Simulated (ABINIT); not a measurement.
## HfTeSe: single point with PBEsol

The system is HfTeSe.

```
CELL_PARAMETERS angstrom
3.88401 0.00000 0.00000
-1.94201 3.36365 0.00000
0.00000 0.00000 6.76958
ATOMIC_POSITIONS crystal
Hf 0.00000 0.00000 0.98177
Te 0.66667 0.33333 0.25072
Se 0.33333 0.66667 0.76752
```

The cell comes from a database or a generator and needn't be the stable form of this composition.

```
Program             : ABINIT 10.8.3 (patched build)
Task                : single point
Functional          : PBEsol
Potentials or basis : PseudoDojo NC SR PBEsol v0.4.1 standard
Cutoff              : 1061 eV
k mesh              : 6 × 6 × 3
Occupations         : fermi-dirac, width 0.05 eV
Spin                : no spin polarisation
```

| Item | Value |
| --- | --- |
| Pressure | -1.9 GPa |
| Largest force | 0.113 eV/Å |
| Band gap on the k mesh | none (metal or under the smearing width) |
| Valence electrons inside the program's atomic spheres | Hf 8.35; Te 11.97; Se 13.27 |

Forces on the atoms (eV/Å):
```
Hf   0.000  0.000 -0.113
Te   0.000  0.000  0.079
Se   0.000  0.000  0.034
```

Stress tensor (GPa, compression positive):
```
-2.53  0.00  0.00
 0.00 -2.53  0.00
 0.00  0.00 -0.69
```

Levels at points of the mesh, in eV from the Fermi level:
```csv
k point,band 19,band 20,band 21,band 22,band 23,band 24,band 25,band 26
"(0.00, 0.00, 0.00)",-3.03,-0.74,0.07,0.07,0.81,0.81,1.14,3.18
"(0.50, 0.00, 0.00)",-3.09,-2.96,-2.41,-1.40,0.11,2.39,2.39,3.70
```

Run time: 2.5 min on 1 thread of Intel(R) Xeon(R) 6975P-C (Granite Rapids), with other jobs on the host, peak memory 0.14 GiB.

Caveat: this functional lacks dispersion, which binds the layers, so the pressure and a relaxed spacing across them are unreliable. The run has no spin-orbit coupling, so splittings on Hf, Te are missing.
